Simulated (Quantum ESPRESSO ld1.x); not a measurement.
# Sb²⁺ in [Kr] 4d10 5s2 5p1: an all-electron calculation

Wanted: eigenvalues, radial structure and energy terms of the antimony ion Sb2+.

Program: Quantum ESPRESSO ld1.x 7.5. Level of theory: scalar-relativistic Kohn-Sham, PBEsol, spin-unpolarised, spherical densities, point nucleus. These are calculated values, not measurements, unless marked.

**1. The atom as given**

| Quantity | Value |
| --- | --- |
| element | antimony (Z = 51) |
| charge | +2 |
| electrons | 49 |
| configuration | [Kr] 4d10 5s2 5p1 |

Outer shells as boxes (Hund's rule):

Sb²⁺
```
[Kr] core
4d [↑↓][↑↓][↑↓][↑↓][↑↓]
5s [↑↓]
5p [↑ ][  ][  ]
```

**2. Self-consistent calculation**

The input, ld1.in:

```fortran
 &input
    atom='Sb',
    iswitch=1,
    rel=1,
    dft='PBESOL',
    config='[Kr] 4d10 5s2 5p1',
    prefix='ld1',
    max_out_wfc=37,
    file_charge='ld1.rho',
 /
```

Q: Predict the outcome of this run.

The runs gave:

| quantity | value |
| --- | --- |
| total energy | -6477.734 hartree |
| exchange-correlation share of it | 2.57 % |
| −T/E | 1.0458 |
| highest occupied level | 5p, -20.127 eV |
| most extended occupied level | 5p, <r> = 2.49 bohr |
| radius at density 0.001 e/bohr³ | 3.87 bohr |
| maxima of the radial density | 4 |
| ionisation energy, NIST | 25.324 (exp.) eV |

**Reading.** 5 principal shells are occupied and 4 maxima appear in the radial density; where shells overlap, one shows as a shoulder or not at all. −T/E is 1.046: with relativity the kinetic term as defined here no longer equals −E. Minus the highest eigenvalue, 20.127 eV, is 79 % of the tabulated ionisation energy (25.324 eV); the potential of a semilocal functional falls off too fast, so its top eigenvalue is too shallow. Spin polarisation and multiplet splitting are left out. Spin-orbit splitting is averaged out at the scalar-relativistic level.

**Sources of the measured values.**

From NIST: ionisation energy of Sb²⁺ 25.3235 eV.

Run time: the calculation behind this took 1.4 s (wall time) on one thread (processor not recorded).
